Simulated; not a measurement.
# Cl2FSTa: single points with varied inputs

Aim: run Cl2FSTa under a spread of inputs, and see what each costs and gives.

Program: an electronic-structure code, Gaussian basis. Level of theory: the settings change from run to run. These are calculated values, not measurements.

### 1 The relaxed structure

The geometry comes from an earlier relaxation with PBE0-D4 in a triple-zeta def2 set; it is a stationary point. Ta takes a core potential in def2 sets; no spin-orbit term is included.

SMILES `[F][Ta](=[S])([Cl])[Cl]`, 5 atoms, charge 0, spin multiplicity 1.

Atoms are counted from 1 here; the program's logs count them from 0.

Bond lengths: F1–Ta2 1.854 Å, Ta2–S3 2.141 Å, Ta2–Cl4 2.273 Å, Ta2–Cl5 2.273 Å. Angles: F1–Ta2–S3 108.2°, F1–Ta2–Cl4 110.3°, F1–Ta2–Cl5 110.3°, S3–Ta2–Cl4 108.6°, S3–Ta2–Cl5 108.6°, Cl4–Ta2–Cl5 110.8°.

As a file:

```mol
Cl2FSTa
  3D, bonds by distance, orders not assigned

  5  4  0  0  0  0  0  0  0  0999 V2000
    0.3031   -0.2108    1.8918 F   0  0
    0.0231   -0.0238    0.0691 Ta  0  0
    1.4369   -1.2632   -0.9549 S   0  0
   -2.0728   -0.7091   -0.4828 Cl  0  0
    0.3597    2.1331   -0.5647 Cl  0  0
  1  2  8  0
  2  3  8  0
  2  4  8  0
  2  5  8  0
M  END
```

### 2 PBE0/def2-SVPD

Options: atoms shaken by 0.15 Å, density fitting with def2-universal-jkfit, D3(BJ) with three-body dispersion, high accuracy.

File in.yaml:

```yaml
crystal:
  periodic: [false, false, false]
  atoms:
    - {symbol: F, position_ang: [-0.017606, -0.129687, 1.624303]}
    - {symbol: Ta, position_ang: [0.222632, -0.023992, 0.214266]}
    - {symbol: S, position_ang: [1.277711, -1.191659, -0.526952]}
    - {symbol: Cl, position_ang: [-1.934326, -0.687872, -0.538555]}
    - {symbol: Cl, position_ang: [0.390465, 2.170215, -0.641457]}
basis:
  gaussian: {orbitals: def2-SVPD, fitting: {mean_field: def2-universal-jkfit}}
hamiltonian: {xc: {name: PBE0}, dispersion: d3bjatm}
accuracy: high
output: {forces: true}
```

Launch:

```
$ dft run in.yaml --threads 4 --pin off --events-out ev --progress --plain --max-ram 10444MiB
```

Output:

```text
Functional definition: PBE0
  name "PBE0"
  cite "Adamo & Barone, J. Chem. Phys. 110, 6158 (1999) doi:10.1063/1.478522"
  cite "Perdew, Burke & Ernzerhof, Phys. Rev. Lett. 77, 3865 (1996) doi:10.1103/PhysRevLett.77.3865"
  parent pbe
  parameter a = 0.25
  parameter kappa = 0.804
  parameter beta = 0.06672455060314922
  exchange = (1 - a)*pbe_x(kappa = kappa, mu = beta*pi^2/3) + a*exact_x
  correlation = pbe_c(beta = beta)
688 factors; integrals over basis functions are off by at most 1.3e-1 eV
mean field evaluation 1: about -40114.0203 eV, gradient 3.7e1 eV
mean field evaluation 2: about -40113.9398 eV, gradient 4.0e1 eV
mean field evaluation 4: about -40116.5715 eV, gradient 2.1e0 eV
mean field evaluation 8: about -40116.5812 eV, gradient 6.2e-2 eV
mean field evaluation 16: about -40116.5812 eV, gradient 1.2e-5 eV
mean field -40116.58119326 eV, -1474.2571668569 hartree, gradient 5.6e-8 eV, S^2 0.000000; 0 other end points of the search recorded, 0 dependent functions left out
the calculation of the forces begins
reference -40116.58119609 eV, -1474.2571669610 hartree; 36, 36 occupied and 103, 103 virtual orbitals, 688 factors
Total energy: -40116.76775868 eV, -1474.2640230097 hartree
Atom 0 at    -0.017606    -0.129687     1.624303 Å, force    -5.501131    -4.613237    43.362890 eV/Å
Atom 1 at     0.222632    -0.023992     0.214266 Å, force   -16.002530    26.919784   -31.392002 eV/Å
Atom 2 at     1.277711    -1.191659    -0.526952 Å, force    20.349468   -22.263502   -12.312584 eV/Å
Atom 3 at    -1.934326    -0.687872    -0.538555 Å, force     0.612854     0.004435     0.178072 eV/Å
Atom 4 at     0.390465     2.170215    -0.641457 Å, force     0.541339    -0.047480     0.163624 eV/Å
Dipole moment:     0.318793    -0.161531     0.589608 e Å
```

Wall time 7.5 s (4 threads of Arm Neoverse N1, shared host); peak memory 0.31 GiB.

Largest force 44.342 eV/Å, dipole 3.31 D.

### 3 BLYP/def2-mTZVPP

Set apart from the defaults: atoms shaken by 0.03 Å, a point charge of 0.50 e beside it, high accuracy.

File in.yaml:

```yaml
crystal:
  periodic: [false, false, false]
  atoms:
    - {symbol: F, position_ang: [0.329846, -0.167828, 1.852949]}
    - {symbol: Ta, position_ang: [-0.014232, -0.010950, 0.087615]}
    - {symbol: S, position_ang: [1.434912, -1.234973, -1.005306]}
    - {symbol: Cl, position_ang: [-2.121634, -0.729581, -0.468645]}
    - {symbol: Cl, position_ang: [0.322771, 2.104189, -0.565038]}
basis:
  gaussian: {orbitals: def2-mTZVPP, point_charges: [{charge: 0.50, position_ang: [4.294, -0.617, -0.487]}]}
hamiltonian: {xc: {name: BLYP}}
accuracy: high
output: {forces: true}
```

Launched as before.

Output:

```text
Functional definition: BLYP
  name "BLYP"
  cite "Becke, Phys. Rev. A 38, 3098 (1988) doi:10.1103/PhysRevA.38.3098"
  cite "Lee, Yang & Parr, Phys. Rev. B 37, 785 (1988) doi:10.1103/PhysRevB.37.785"
  parameter beta = 0.0042
  parameter a = 0.04918
  parameter b = 0.132
  parameter c = 0.2533
  parameter d = 0.349
  exchange = b88_x(beta = beta)
  correlation = lyp_c(a = a, b = b, c = c, d = d)
2639 factors; integrals over basis functions are off by at most 1.0e-7 eV
mean field evaluation 1: about -40152.3851 eV, gradient 5.2e1 eV
mean field evaluation 2: about -40045.0339 eV, gradient 2.2e2 eV
mean field evaluation 4: about -40154.1877 eV, gradient 3.8e1 eV
mean field evaluation 8: about -40157.9062 eV, gradient 8.2e-1 eV
mean field evaluation 16: about -40157.9075 eV, gradient 3.6e-4 eV
mean field -40157.90753061 eV, -1475.7758817427 hartree, gradient 3.5e-8 eV, S^2 0.000000; 0 other end points of the search recorded, 0 dependent functions left out
the calculation of the forces begins
reference -40157.90758415 eV, -1475.7758837100 hartree; 36, 36 occupied and 105, 105 virtual orbitals, 2639 factors
Total energy: -40157.90758415 eV, -1475.7758837100 hartree
Atom 0 at     0.329846    -0.167828     1.852949 Å, force     0.505599    -0.234330     2.619014 eV/Å
Atom 1 at    -0.014232    -0.010950     0.087615 Å, force    -0.726030    -0.711169    -2.064145 eV/Å
Atom 2 at     1.434912    -1.234973    -1.005306 Å, force     0.580306    -0.303365    -0.141149 eV/Å
Atom 3 at    -2.121634    -0.729581    -0.468645 Å, force    -0.308202    -0.108565    -0.027668 eV/Å
Atom 4 at     0.322771     2.104189    -0.565038 Å, force     0.168526     1.418929    -0.341104 eV/Å
Dipole moment:    -0.606647     0.321328     0.201922 e Å
```

Wall time 10 s (4 threads of Arm Neoverse N1, shared host); peak memory 0.48 GiB.

Largest force 2.678 eV/Å, dipole 3.44 D.

### 4 revPBE0/def2-mTZVP

Set apart from the defaults: charge -1, multiplicity 2, atoms shaken by 0.03 Å, D3(BJ) with three-body dispersion.

File in.yaml:

```yaml
crystal:
  periodic: [false, false, false]
  atoms:
    - {symbol: F, position_ang: [0.319506, -0.208558, 1.853208]}
    - {symbol: Ta, position_ang: [0.067249, -0.056403, 0.053419]}
    - {symbol: S, position_ang: [1.440714, -1.239850, -0.962943]}
    - {symbol: Cl, position_ang: [-2.114134, -0.679110, -0.474860]}
    - {symbol: Cl, position_ang: [0.366210, 2.175678, -0.508985]}
basis:
  gaussian: {orbitals: def2-mTZVP}
total_charge: -1
magnetization: {spin_polarized: true, initial_magnetization: 1}
hamiltonian: {xc: {name: revPBE0}, dispersion: d3bjatm}
output: {forces: true}
```

Same command.

Output:

```text
Functional definition: revPBE0
  name "revPBE0"
  cite "Zhang & Yang, Phys. Rev. Lett. 80, 890 (1998) doi:10.1103/PhysRevLett.80.890"
  cite "Adamo & Barone, J. Chem. Phys. 110, 6158 (1999) doi:10.1063/1.478522"
  cite "Perdew, Burke & Ernzerhof, Phys. Rev. Lett. 77, 3865 (1996) doi:10.1103/PhysRevLett.77.3865"
  parameter a = 0.25
  parameter kappa = 1.245
  parameter beta = 0.06672455060314922
  exchange = (1 - a)*pbe_x(kappa = kappa, mu = beta*pi^2/3) + a*exact_x
  correlation = pbe_c(beta = beta)
1143 factors; integrals over basis functions are off by at most 4.2e-4 eV
mean field evaluation 1: about -40149.6948 eV, gradient 1.9e1 eV
mean field evaluation 2: about -40134.3730 eV, gradient 6.0e1 eV
mean field evaluation 4: about -40151.7890 eV, gradient 1.9e0 eV
mean field evaluation 8: about -40151.9618 eV, gradient 2.9e-1 eV
mean field evaluation 16: about -40151.9649 eV, gradient 9.5e-3 eV
mean field evaluation 32: about -40151.9649 eV, gradient 3.0e-4 eV
mean field -40151.96491118 eV, -1475.5574945065 hartree, gradient 1.1e-5 eV, S^2 0.754879; 6 other end points of the search recorded, 0 dependent functions left out
the calculation of the forces begins
reference -40151.96494800 eV, -1475.5574958597 hartree; 37, 36 occupied and 84, 85 virtual orbitals, 1143 factors
Total energy: -40152.32534212 eV, -1475.5707400992 hartree
Atom 0 at     0.319506    -0.208558     1.853208 Å, force     0.171149    -0.073976     2.839040 eV/Å
Atom 1 at     0.067249    -0.056403     0.053419 Å, force    -1.665802     1.323474     0.430655 eV/Å
Atom 2 at     1.440714    -1.239850    -0.962943 Å, force     2.902963    -2.545520    -2.435839 eV/Å
Atom 3 at    -2.114134    -0.679110    -0.474860 Å, force    -1.354558    -0.156974    -0.395933 eV/Å
Atom 4 at     0.366210     2.175678    -0.508985 Å, force    -0.053753     1.452995    -0.437923 eV/Å
Dipole moment:    -0.118925     0.107861     0.380726 e Å
```

Run time: 15 s. Hardware: 4 threads of Arm Neoverse N1, shared host; peak memory 0.45 GiB.

Largest force 4.565 eV/Å, ⟨S²⟩ 0.755.

### 5 PBE-QIDH/def2-mTZVPP

Options: charge +1, multiplicity 2.

File in.yaml:

```yaml
crystal:
  periodic: [false, false, false]
  atoms:
    - {symbol: F, position_ang: [0.303062, -0.210809, 1.891802]}
    - {symbol: Ta, position_ang: [0.023128, -0.023771, 0.069097]}
    - {symbol: S, position_ang: [1.436921, -1.263224, -0.954858]}
    - {symbol: Cl, position_ang: [-2.072802, -0.709132, -0.482755]}
    - {symbol: Cl, position_ang: [0.359692, 2.133136, -0.564687]}
basis:
  gaussian: {orbitals: def2-mTZVPP}
total_charge: 1
magnetization: {spin_polarized: true, initial_magnetization: 1}
hamiltonian: {xc: {name: PBE-QIDH}}
output: {forces: true}
```

Same command.

Output:

```text
Functional definition: PBE-QIDH
  name "PBE-QIDH"
  cite "Brémond, Sancho-García, Pérez-Jiménez & Adamo, J. Chem. Phys. 141, 031101 (2014) doi:10.1063/1.4890314"
  cite "Perdew, Burke & Ernzerhof, Phys. Rev. Lett. 77, 3865 (1996) doi:10.1103/PhysRevLett.77.3865"
  parameter a = 3^(-1/3)
  parameter c = 1/3
  exchange = (1 - a)*pbe_x + a*exact_x
  correlation = (1 - c)*pbe_c + c*(mp2_os + mp2_ss)
1367 factors; integrals over basis functions are off by at most 2.1e-4 eV
mean field evaluation 1: about -40105.4983 eV, gradient 3.9e1 eV
mean field evaluation 2: about -40105.5011 eV, gradient 3.9e1 eV
mean field evaluation 4: about -40110.8359 eV, gradient 3.9e0 eV
mean field evaluation 8: about -40110.9462 eV, gradient 2.9e-1 eV
mean field evaluation 16: about -40110.9497 eV, gradient 1.8e-3 eV
mean field evaluation 32: about -40110.9497 eV, gradient 1.3e-4 eV
mean field -40110.94969321 eV, -1474.0502130474 hartree, gradient 2.4e-6 eV, S^2 0.760663; 4 other end points of the search recorded, 0 dependent functions left out
16 core orbitals not correlated: weight in the atoms' cores, before any rotation towards them, 1.000 or more for the frozen orbitals, at most 0.000 for the correlated occupied ones
reference -40110.94970483 eV, -1474.0502134741 hartree; 20, 19 occupied and 105, 106 virtual orbitals, 1367 factors
second order -29.42250975 eV of doubles, -0.00000000 eV of singles
the calculation of the forces begins
Total energy: -40120.75720808 eV, -1474.4106325708 hartree
Atom 0 at     0.303062    -0.210809     1.891802 Å, force    -0.113225     0.066799    -1.044383 eV/Å
Atom 1 at     0.023128    -0.023771     0.069097 Å, force    -3.689290     3.236819     2.752884 eV/Å
Atom 2 at     1.436921    -1.263224    -0.954858 Å, force     2.754672    -2.418560    -2.118548 eV/Å
Atom 3 at    -2.072802    -0.709132    -0.482755 Å, force     1.010884     0.126492     0.188604 eV/Å
Atom 4 at     0.359692     2.133136    -0.564687 Å, force     0.036959    -1.011549     0.221442 eV/Å
Dipole moment:     0.178809    -0.163161    -0.351597 e Å
```

It took 44 s on 4 threads of Arm Neoverse N1, shared host; peak memory 0.88 GiB.

Largest force 5.627 eV/Å, ⟨S²⟩ 0.761.

(Part 1 of 2 ends here.)
